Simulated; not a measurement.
# C₃H₁₁NO₃Zr: a spread of methods and bases

How do the results and run time of C₃H₁₁NO₃Zr respond when the settings are drawn wide?

Method: the settings change from run to run; program: unnamed code, Gaussian basis.

1 further run of the same task is left out (for a known fault of the program). Runs told in other sessions of the task aren't counted.

## (1) The molecule

An earlier PBE0-D4 in a triple-zeta def2 set relaxation fixed the geometry. Zr takes a core potential in def2 sets; no spin-orbit term is included.

SMILES `C[O][Zr]([NH2])([O]C)[O]C`, 19 atoms, charge 0, spin multiplicity 1.

Atoms are counted from 1 here; the program's logs count them from 0.

Bond lengths: C1–O2 1.386 Å, C1–H9 1.096 Å, C1–H10 1.096 Å, C1–H11 1.096 Å, O2–Zr3 1.927 Å, Zr3–N4 2.051 Å, Zr3–O5 1.932 Å, Zr3–O7 1.927 Å, N4–H12 1.010 Å, N4–H13 1.010 Å, O5–C6 1.385 Å, C6–H14 1.097 Å, C6–H15 1.097 Å, C6–H16 1.097 Å, O7–C8 1.386 Å, C8–H17 1.096 Å, C8–H18 1.096 Å, C8–H19 1.096 Å. Angles: O2–C1–H9 111.0°, O2–C1–H10 111.0°, O2–C1–H11 110.5°, H9–C1–H10 108.2°, H9–C1–H11 108.0°, H10–C1–H11 108.1°, C1–O2–Zr3 169.8°, O2–Zr3–N4 107.2°, O2–Zr3–O5 108.7°, O2–Zr3–O7 114.4°, N4–Zr3–O5 110.6°, N4–Zr3–O7 107.2°, O5–Zr3–O7 108.7°, Zr3–N4–H12 125.8°, Zr3–N4–H13 125.8°, H12–N4–H13 108.5°, Zr3–O5–C6 167.7°, O5–C6–H14 110.8° and more.

Geometry (Å):

```
C     2.47448   -1.17640    1.65282
O     1.64638   -0.49087    0.77806
Zr    0.24213    0.29118   -0.28558
N     1.08179    1.81467   -1.37267
O    -1.12502    0.97199    0.89760
C    -2.03100    1.72267    1.62757
O    -0.57598   -0.92125   -1.54079
C    -1.26322   -1.89744   -2.24479
H     2.55404   -2.23282    1.37139
H     2.09193   -1.12379    2.67894
H     3.48265   -0.74667    1.64303
H     0.76256    2.14328   -2.27318
H     1.88834    2.35911   -1.10092
H    -1.83889    1.62638    2.70283
H    -1.96638    2.78551    1.36461
H    -3.05731    1.38715    1.43652
H    -0.82740   -2.88791   -2.06981
H    -1.22195   -1.69492   -3.32111
H    -2.31716   -1.92987   -1.94450
```

## (2) CAM-B3LYP/ANO-RCC-VTZP

Options: coordinates scaled by 1.12, D3(BJ) with three-body dispersion.

in.yaml

```yaml
crystal:
  periodic: [false, false, false]
  atoms:
    - {symbol: C, position_ang: [2.771416, -1.317562, 1.851159]}
    - {symbol: O, position_ang: [1.843944, -0.549772, 0.871422]}
    - {symbol: Zr, position_ang: [0.271189, 0.326116, -0.319852]}
    - {symbol: N, position_ang: [1.211602, 2.032429, -1.537392]}
    - {symbol: O, position_ang: [-1.260018, 1.088628, 1.005310]}
    - {symbol: C, position_ang: [-2.274725, 1.929393, 1.822877]}
    - {symbol: O, position_ang: [-0.645096, -1.031805, -1.725687]}
    - {symbol: C, position_ang: [-1.414805, -2.125136, -2.514168]}
    - {symbol: H, position_ang: [2.860524, -2.500756, 1.535954]}
    - {symbol: H, position_ang: [2.342965, -1.258644, 3.000409]}
    - {symbol: H, position_ang: [3.900564, -0.836269, 1.840189]}
    - {symbol: H, position_ang: [0.854066, 2.400468, -2.545965]}
    - {symbol: H, position_ang: [2.114945, 2.642198, -1.233028]}
    - {symbol: H, position_ang: [-2.059553, 1.821550, 3.027173]}
    - {symbol: H, position_ang: [-2.202342, 3.119771, 1.528359]}
    - {symbol: H, position_ang: [-3.424185, 1.553604, 1.608903]}
    - {symbol: H, position_ang: [-0.926685, -3.234457, -2.318182]}
    - {symbol: H, position_ang: [-1.368590, -1.898306, -3.719642]}
    - {symbol: H, position_ang: [-2.595219, -2.161451, -2.177840]}
basis:
  gaussian: {orbitals: ANO-RCC-VTZP}
hamiltonian: {xc: {name: CAM-B3LYP}, dispersion: d3bjatm}
output: {forces: true}
```

Launch:

```console
> dft run in.yaml --threads 4 --pin off --events-out ev --progress --plain --max-ram 66560MiB --backend cuda --devices 0, --max-vram 37GiB
```

Standard output, shortened:

```text
Functional definition: CAM-B3LYP
  name "CAM-B3LYP"
  cite "Yanai, Tew & Handy, Chem. Phys. Lett. 393, 51 (2004) doi:10.1016/j.cplett.2004.06.011"
  cite "Iikura, Tsuneda, Yanai & Hirao, J. Chem. Phys. 115, 3540 (2001) doi:10.1063/1.1383587"
  cite "Becke, Phys. Rev. A 38, 3098 (1988) doi:10.1103/PhysRevA.38.3098"
  cite "Lee, Yang & Parr, Phys. Rev. B 37, 785 (1988) doi:10.1103/PhysRevB.37.785"
  cite "Vosko, Wilk & Nusair, Can. J. Phys. 58, 1200 (1980) doi:10.1139/p80-159"
[...]
  # Exact exchange under (alpha + beta erf(omega r))/r, Becke's under what is left of 1/r.
[...]
2831 factors; their error is unknown
829 factors; integrals over basis functions are off by at most 1.5e-5 eV
[...]
mean field -108849.93961658 eV, -4000.1614997704 hartree, gradient 1.2e-5 eV, S^2 0.000000; 0 other end points of the search recorded, 0 dependent functions left out
[...]
reference -108849.93991478 eV, -4000.1615107288 hartree; 50, 50 occupied and 382, 382 virtual orbitals, 2831 factors
Total energy: -108850.21968026 eV, -4000.1717919209 hartree
Relativity: scalar
Atom 0 at     2.771416    -1.317562     1.851159 Å, force    -0.063917    -0.012440     0.011775 eV/Å
Atom 1 at     1.843944    -0.549772     0.871422 Å, force    -0.434352    -0.294059     0.267372 eV/Å
Atom 2 at     0.271189     0.326116    -0.319852 Å, force    -0.297762    -0.270867     0.333937 eV/Å
Atom 3 at     1.211602     2.032429    -1.537392 Å, force     0.367535     0.572795    -0.458023 eV/Å
Atom 4 at    -1.260018     1.088628     1.005310 Å, force     0.108876     0.666425    -0.224023 eV/Å
Atom 5 at    -2.274725     1.929393     1.822877 Å, force     0.065111     0.061981    -0.073435 eV/Å
Atom 6 at    -0.645096    -1.031805    -1.725687 Å, force    -0.241403    -0.249953     0.474568 eV/Å
Atom 7 at    -1.414805    -2.125136    -2.514168 Å, force    -0.012752    -0.002724     0.064595 eV/Å
Atom 8 at     2.860524    -2.500756     1.535954 Å, force    -0.404577     3.227274     0.647884 eV/Å
Atom 9 at     2.342965    -1.258644     3.000409 Å, force     0.953629    -0.021174    -3.175006 eV/Å
Atom 10 at     3.900564    -0.836269     1.840189 Å, force    -3.132231    -1.107990    -0.161803 eV/Å
Atom 11 at     0.854066     2.400468    -2.545965 Å, force     1.236679    -1.223523     3.414933 eV/Å
Atom 12 at     2.114945     2.642198    -1.233028 Å, force    -3.061086    -2.047386    -1.060425 eV/Å
Atom 13 at    -2.059553     1.821550     3.027173 Å, force    -0.365783     0.124086    -3.297603 eV/Å
Atom 14 at    -2.202342     3.119771     1.528359 Å, force    -0.020760    -3.244786     0.632952 eV/Å
Atom 15 at    -3.424185     1.553604     1.608903 Å, force     3.191907     0.822495     0.399573 eV/Å
Atom 16 at    -0.926685    -3.234457    -2.318182 Å, force    -1.137726     3.093272    -0.365423 eV/Å
Atom 17 at    -1.368590    -1.898306    -3.719642 Å, force     0.028628    -0.379316     3.304636 eV/Å
Atom 18 at    -2.595219    -2.161451    -2.177840 Å, force     3.219984     0.285889    -0.736483 eV/Å
Dipole moment:    -0.058100    -0.082877     0.071027 e Å
```

It took 23 s on 1 × H100 (card shared with other runs) with 4 threads of AMD EPYC 7R13, shared host; peak host memory 1.8 GiB.

Largest force 3.833 eV/Å, dipole 0.59 D.

## (3) B97/def2-mTZVP

Set apart from the defaults: charge +1, multiplicity 2, restricted open-shell orbitals, a grid of angular degree 47, relativity set to scalar.

in.yaml

```yaml
crystal:
  periodic: [false, false, false]
  atoms:
    - {symbol: C, position_ang: [2.474479, -1.176395, 1.652821]}
    - {symbol: O, position_ang: [1.646379, -0.490868, 0.778055]}
    - {symbol: Zr, position_ang: [0.242133, 0.291175, -0.285582]}
    - {symbol: N, position_ang: [1.081788, 1.814669, -1.372671]}
    - {symbol: O, position_ang: [-1.125016, 0.971990, 0.897598]}
    - {symbol: C, position_ang: [-2.031004, 1.722672, 1.627568]}
    - {symbol: O, position_ang: [-0.575978, -0.921254, -1.540792]}
    - {symbol: C, position_ang: [-1.263219, -1.897443, -2.244793]}
    - {symbol: H, position_ang: [2.554040, -2.232818, 1.371387]}
    - {symbol: H, position_ang: [2.091933, -1.123789, 2.678936]}
    - {symbol: H, position_ang: [3.482647, -0.746669, 1.643026]}
    - {symbol: H, position_ang: [0.762559, 2.143275, -2.273183]}
    - {symbol: H, position_ang: [1.888344, 2.359106, -1.100918]}
    - {symbol: H, position_ang: [-1.838886, 1.626384, 2.702833]}
    - {symbol: H, position_ang: [-1.966377, 2.785510, 1.364606]}
    - {symbol: H, position_ang: [-3.057308, 1.387146, 1.436521]}
    - {symbol: H, position_ang: [-0.827397, -2.887908, -2.069805]}
    - {symbol: H, position_ang: [-1.221955, -1.694916, -3.321109]}
    - {symbol: H, position_ang: [-2.317160, -1.929867, -1.944500]}
basis:
  gaussian: {orbitals: def2-mTZVP, final_grid: {core_spheres: 20, valence_spheres: 16, degree: 47}}
total_charge: 1
magnetization: {spin_polarized: false, initial_magnetization: 1}
hamiltonian: {xc: {name: B97}, pseudopotentials: {relativity: scalar}}
output: {forces: true}
```

Launch:

```console
> dft run in.yaml --threads 4 --pin off --events-out ev --progress --plain --max-ram 66560MiB --backend cpu
```

Standard output, shortened:

```text
Functional definition: B97
  name "B97"
  cite "Becke, J. Chem. Phys. 107, 8554 (1997) doi:10.1063/1.475007"
[...]
      + integral(e_c_pw_opposite_spin*poly(b97_u_opposite, cos0, cos1, cos2))
2104 factors; integrals over basis functions are off by at most 1.1e-3 eV
[...]
mean field -12204.53756836 eV, -448.5084831045 hartree, gradient 3.6e-6 eV, S^2 0.750000; 10 other end points of the search recorded, 0 dependent functions left out
[...]
reference -12204.53761827 eV, -448.5084849386 hartree; 36, 35 occupied and 178, 179 virtual orbitals, 2104 factors
Total energy: -12204.53761827 eV, -448.5084849386 hartree
Relativity: scalar
Atom 0 at     2.474479    -1.176395     1.652821 Å, force     0.426570    -0.700257     0.504437 eV/Å
Atom 1 at     1.646379    -0.490868     0.778055 Å, force    -0.263234     0.539785    -0.567101 eV/Å
[...]
Atom 9 at     2.091933    -1.123789     2.678936 Å, force    -0.009360     0.107939    -0.006381 eV/Å
Atom 10 at     3.482647    -0.746669     1.643026 Å, force    -0.013911     0.097696    -0.012069 eV/Å
Atom 11 at     0.762559     2.143275    -2.273183 Å, force    -0.112704     0.247014    -0.498282 eV/Å
Atom 12 at     1.888344     2.359106    -1.100918 Å, force     0.438512     0.352810     0.075425 eV/Å
Atom 13 at    -1.838886     1.626384     2.702833 Å, force     0.093957     0.045891    -0.045810 eV/Å
Atom 14 at    -1.966377     2.785510     1.364606 Å, force     0.077222     0.031730    -0.081681 eV/Å
Atom 15 at    -3.057308     1.387146     1.436521 Å, force     0.041085     0.035982    -0.100921 eV/Å
Atom 16 at    -0.827397    -2.887908    -2.069805 Å, force     0.039758     0.072220    -0.003926 eV/Å
Atom 17 at    -1.221955    -1.694916    -3.321109 Å, force     0.003454     0.096444    -0.011316 eV/Å
Atom 18 at    -2.317160    -1.929867    -1.944500 Å, force    -0.006097     0.107308    -0.018108 eV/Å
Dipole moment:     0.179617     0.537754    -0.273016 e Å
```

It took 50 s on 4 threads of AMD EPYC 7R13, shared host; peak memory 1.2 GiB.

Largest force 2.953 eV/Å.

## (4) HF/def2-SVP

Options: charge +1, multiplicity 2, atoms shaken by 0.03 Å, relativity set to scalar.

in.yaml

```yaml
crystal:
  periodic: [false, false, false]
  atoms:
    - {symbol: C, position_ang: [2.481765, -1.128964, 1.659247]}
    - {symbol: O, position_ang: [1.637422, -0.427062, 0.751561]}
    - {symbol: Zr, position_ang: [0.291366, 0.281239, -0.346908]}
    - {symbol: N, position_ang: [1.075933, 1.822533, -1.420888]}
    - {symbol: O, position_ang: [-1.125621, 1.030052, 0.911152]}
    - {symbol: C, position_ang: [-2.014718, 1.632044, 1.585955]}
    - {symbol: O, position_ang: [-0.578595, -0.889482, -1.501081]}
    - {symbol: C, position_ang: [-1.234937, -1.896313, -2.259539]}
    - {symbol: H, position_ang: [2.543590, -2.256645, 1.330876]}
    - {symbol: H, position_ang: [2.120630, -1.112672, 2.678638]}
    - {symbol: H, position_ang: [3.430204, -0.725351, 1.611852]}
    - {symbol: H, position_ang: [0.789962, 2.128300, -2.275870]}
    - {symbol: H, position_ang: [1.885549, 2.365672, -1.065622]}
    - {symbol: H, position_ang: [-1.815302, 1.597284, 2.687174]}
    - {symbol: H, position_ang: [-1.961440, 2.788061, 1.356709]}
    - {symbol: H, position_ang: [-3.044009, 1.356866, 1.431618]}
    - {symbol: H, position_ang: [-0.790061, -2.884427, -2.088717]}
    - {symbol: H, position_ang: [-1.185821, -1.658634, -3.355046]}
    - {symbol: H, position_ang: [-2.318707, -1.919978, -1.926460]}
basis:
  gaussian: {orbitals: def2-SVP}
total_charge: 1
magnetization: {spin_polarized: true, initial_magnetization: 1}
hamiltonian: {xc: {name: HF}, pseudopotentials: {relativity: scalar}}
output: {forces: true}
```

Same command.

Standard output, shortened:

```text
Functional definition: HF
  name "HF"
  cite "Fock, Z. Phys. 61, 126 (1930) doi:10.1007/BF01340294"
  parent pbe
[...]
1864 factors; integrals over basis functions are off by at most 1.5e-3 eV
[...]
mean field -12119.08427205 eV, -445.3681323874 hartree, gradient 2.6e-6 eV, S^2 0.759013; 5 other end points of the search recorded, 0 dependent functions left out
[...]
reference -12119.08427205 eV, -445.3681323874 hartree; 36, 35 occupied and 148, 149 virtual orbitals, 1864 factors
Total energy: -12119.08427205 eV, -445.3681323874 hartree
Relativity: scalar
Atom 0 at     2.481765    -1.128964     1.659247 Å, force    -2.044489    -3.318796    -1.469229 eV/Å
Atom 1 at     1.637422    -0.427062     0.751561 Å, force     1.009361    -0.418853     0.618096 eV/Å
Atom 2 at     0.291366     0.281239    -0.346908 Å, force    -4.916581    -3.166107     6.053196 eV/Å
[...]
Atom 9 at     2.120630    -1.112672     2.678638 Å, force    -0.377481     0.298499     0.083082 eV/Å
Atom 10 at     3.430204    -0.725351     1.611852 Å, force     2.209014     0.969945    -0.069836 eV/Å
Atom 11 at     0.789962     2.128300    -2.275870 Å, force    -0.890919     1.531073    -3.393296 eV/Å
Atom 12 at     1.885549     2.365672    -1.065622 Å, force    -0.656812    -0.153861    -0.594396 eV/Å
Atom 13 at    -1.815302     1.597284     2.687174 Å, force    -0.303090    -0.202589    -0.640276 eV/Å
Atom 14 at    -1.961440     2.788061     1.356709 Å, force    -0.461637    -1.868973     0.464242 eV/Å
Atom 15 at    -3.044009     1.356866     1.431618 Å, force    -0.517907    -0.548608    -0.332331 eV/Å
Atom 16 at    -0.790061    -2.884427    -2.088717 Å, force     0.010640     0.404646     0.058433 eV/Å
Atom 17 at    -1.185821    -1.658634    -3.355046 Å, force    -0.016346    -0.134110     1.161830 eV/Å
Atom 18 at    -2.318707    -1.919978    -1.926460 Å, force     1.401411    -0.055014    -0.587113 eV/Å
Dipole moment:     0.904489     0.716586    -1.033076 e Å
```

Wall time 27 s (4 threads of AMD EPYC 7R13, shared host); peak memory 0.89 GiB.

Largest force 9.147 eV/Å, ⟨S²⟩ 0.759.

## (5) B97/def2-SVP

Set apart from the defaults: charge +1, multiplicity 2.

in.yaml

```yaml
crystal:
  periodic: [false, false, false]
  atoms:
    - {symbol: C, position_ang: [2.474479, -1.176395, 1.652821]}
    - {symbol: O, position_ang: [1.646379, -0.490868, 0.778055]}
    - {symbol: Zr, position_ang: [0.242133, 0.291175, -0.285582]}
    - {symbol: N, position_ang: [1.081788, 1.814669, -1.372671]}
    - {symbol: O, position_ang: [-1.125016, 0.971990, 0.897598]}
    - {symbol: C, position_ang: [-2.031004, 1.722672, 1.627568]}
    - {symbol: O, position_ang: [-0.575978, -0.921254, -1.540792]}
    - {symbol: C, position_ang: [-1.263219, -1.897443, -2.244793]}
    - {symbol: H, position_ang: [2.554040, -2.232818, 1.371387]}
    - {symbol: H, position_ang: [2.091933, -1.123789, 2.678936]}
    - {symbol: H, position_ang: [3.482647, -0.746669, 1.643026]}
    - {symbol: H, position_ang: [0.762559, 2.143275, -2.273183]}
    - {symbol: H, position_ang: [1.888344, 2.359106, -1.100918]}
    - {symbol: H, position_ang: [-1.838886, 1.626384, 2.702833]}
    - {symbol: H, position_ang: [-1.966377, 2.785510, 1.364606]}
    - {symbol: H, position_ang: [-3.057308, 1.387146, 1.436521]}
    - {symbol: H, position_ang: [-0.827397, -2.887908, -2.069805]}
    - {symbol: H, position_ang: [-1.221955, -1.694916, -3.321109]}
    - {symbol: H, position_ang: [-2.317160, -1.929867, -1.944500]}
basis:
  gaussian: {orbitals: def2-SVP}
total_charge: 1
magnetization: {spin_polarized: true, initial_magnetization: 1}
hamiltonian: {xc: {name: B97}}
output: {forces: true}
```

The command is unchanged.

Standard output, shortened:

```text
Functional definition: B97
  name "B97"
  cite "Becke, J. Chem. Phys. 107, 8554 (1997) doi:10.1063/1.475007"
[...]
      + integral(e_c_pw_opposite_spin*poly(b97_u_opposite, cos0, cos1, cos2))
1866 factors; integrals over basis functions are off by at most 1.5e-3 eV
[...]
mean field -12187.14161491 eV, -447.8691936067 hartree, gradient 6.6e-7 eV, S^2 0.763943; 10 other end points of the search recorded, 0 dependent functions left out
[...]
reference -12187.14167571 eV, -447.8691958409 hartree; 36, 35 occupied and 148, 149 virtual orbitals, 1866 factors
Total energy: -12187.14167571 eV, -447.8691958409 hartree
Atom 0 at     2.474479    -1.176395     1.652821 Å, force     0.097919    -0.406430     0.117931 eV/Å
Atom 1 at     1.646379    -0.490868     0.778055 Å, force    -0.285460     0.492038    -0.491667 eV/Å
[...]
Atom 9 at     2.091933    -1.123789     2.678936 Å, force    -0.113807     0.120258     0.304873 eV/Å
Atom 10 at     3.482647    -0.746669     1.643026 Å, force     0.292396     0.218094    -0.002863 eV/Å
Atom 11 at     0.762559     2.143275    -2.273183 Å, force    -0.190154     0.343995    -0.726750 eV/Å
Atom 12 at     1.888344     2.359106    -1.100918 Å, force     0.640976     0.503410     0.138357 eV/Å
Atom 13 at    -1.838886     1.626384     2.702833 Å, force     0.144324     0.029430     0.276064 eV/Å
Atom 14 at    -1.966377     2.785510     1.364606 Å, force     0.085960     0.352417    -0.150831 eV/Å
Atom 15 at    -3.057308     1.387146     1.436521 Å, force    -0.268895    -0.051181    -0.153581 eV/Å
Atom 16 at    -0.827397    -2.887908    -2.069805 Å, force     0.161775    -0.228204     0.039841 eV/Å
Atom 17 at    -1.221955    -1.694916    -3.321109 Å, force     0.005664     0.146247    -0.336930 eV/Å
Atom 18 at    -2.317160    -1.929867    -1.944500 Å, force    -0.324256     0.091619     0.062083 eV/Å
Dipole moment:     0.166616     0.537199    -0.260743 e Å
```

Wall time 38 s (4 threads of AMD EPYC 7R13, shared host); peak memory 1.1 GiB.

Largest force 3.001 eV/Å, ⟨S²⟩ 0.764.

## (6) r2SCANh/def2-SVP

Options: charge +1, multiplicity 2, D4 dispersion, the search for lower states set to full.

Changes to in.yaml since step 5:

```diff
@@ -26,3 +26,3 @@
 magnetization: {spin_polarized: true, initial_magnetization: 1}
-hamiltonian: {xc: {name: B97}}
-output: {forces: true}
+hamiltonian: {xc: {name: r2SCANh}, dispersion: d4}
+scf: {lower_state_search: full}
```

Launched as before.

Standard output, shortened:

```text
Functional definition: r2SCANh
  name "r2SCANh"
  cite "Bursch, Neugebauer, Ehlert & Grimme, J. Chem. Phys. 156, 134105 (2022) doi:10.1063/5.0086040"
  cite "Furness, Kaplan, Ning, Perdew & Sun, J. Phys. Chem. Lett. 11, 8208 (2020) doi:10.1021/acs.jpclett.0c02405"
  cite "Furness, Kaplan, Ning, Perdew & Sun, J. Phys. Chem. Lett. 11, 9248 (2020) doi:10.1021/acs.jpclett.0c03077"
  parent r2scan
[...]
1991 factors; their error is unknown
[...]
mean field -12184.60071298 eV, -447.7758171832 hartree, gradient 1.3e-5 eV, S^2 0.767432; 17 other end points of the search recorded, 0 dependent functions left out
reference -12184.60075506 eV, -447.7758187296 hartree; 36, 35 occupied and 148, 149 virtual orbitals, 1991 factors
Total energy: -12184.70651468 eV, -447.7797053239 hartree
```

Wall time 72 s (4 threads of AMD EPYC 7R13, shared host); peak memory 1.2 GiB.

⟨S²⟩ 0.767.

## (7) B3LYP5/cc-pVTZ-DK

Options: atoms shaken by 0.15 Å, high accuracy.

in.yaml

```yaml
crystal:
  periodic: [false, false, false]
  atoms:
    - {symbol: C, position_ang: [2.534637, -1.367928, 1.644808]}
    - {symbol: O, position_ang: [1.686661, -0.531173, 0.611141]}
    - {symbol: Zr, position_ang: [0.252661, 0.372109, -0.173676]}
    - {symbol: N, position_ang: [1.176399, 1.736189, -1.470255]}
    - {symbol: O, position_ang: [-0.871675, 1.047250, 0.961932]}
    - {symbol: C, position_ang: [-2.041199, 1.790519, 1.528703]}
    - {symbol: O, position_ang: [-0.471117, -0.808735, -1.417281]}
    - {symbol: C, position_ang: [-1.441607, -1.998854, -2.433923]}
    - {symbol: H, position_ang: [2.326521, -2.176685, 1.604603]}
    - {symbol: H, position_ang: [2.103100, -1.127488, 2.523168]}
    - {symbol: H, position_ang: [3.414837, -0.639806, 1.978534]}
    - {symbol: H, position_ang: [0.770571, 2.158498, -2.293648]}
    - {symbol: H, position_ang: [2.080652, 2.339509, -1.296771]}
    - {symbol: H, position_ang: [-1.981876, 1.451596, 2.642622]}
    - {symbol: H, position_ang: [-1.814812, 2.764135, 1.347159]}
    - {symbol: H, position_ang: [-3.039668, 1.661561, 1.221842]}
    - {symbol: H, position_ang: [-0.842826, -2.724284, -2.130473]}
    - {symbol: H, position_ang: [-1.159343, -1.789100, -3.393408]}
    - {symbol: H, position_ang: [-2.100960, -1.618594, -1.860489]}
basis:
  gaussian: {orbitals: cc-pVTZ-DK}
hamiltonian: {xc: {name: B3LYP5}}
accuracy: high
```

Launch:

```console
> dft run in.yaml --threads 4 --pin off --events-out ev --progress --plain --max-ram 66560MiB --backend cuda --devices 0, --max-vram 37GiB
```

Standard output, shortened:

```text
Functional definition: B3LYP5
  name "B3LYP5"
  cite "Stephens, Devlin, Chabalowski & Frisch, J. Phys. Chem. 98, 11623 (1994) doi:10.1021/j100096a001"
  cite "Becke, Phys. Rev. A 38, 3098 (1988) doi:10.1103/PhysRevA.38.3098"
  cite "Lee, Yang & Parr, Phys. Rev. B 37, 785 (1988) doi:10.1103/PhysRevB.37.785"
  cite "Vosko, Wilk & Nusair, Can. J. Phys. 58, 1200 (1980) doi:10.1139/p80-159"
[...]
8046 factors; integrals over basis functions are off by at most 5.8e-8 eV
[...]
mean field -108837.53011039 eV, -3999.7054588292 hartree, gradient 3.4e-8 eV, S^2 0.000000; 0 other end points of the search recorded, 0 dependent functions left out
reference -108837.53017668 eV, -3999.7054612652 hartree; 50, 50 occupied and 391, 391 virtual orbitals, 8046 factors
Total energy: -108837.53017668 eV, -3999.7054612652 hartree
Relativity: scalar
```

Wall time 27 s (1 × H100 (card shared with other runs) with 4 threads of AMD EPYC 7R13, shared host); peak host memory 1.9 GiB.

(Part 1 of 2 ends here.)
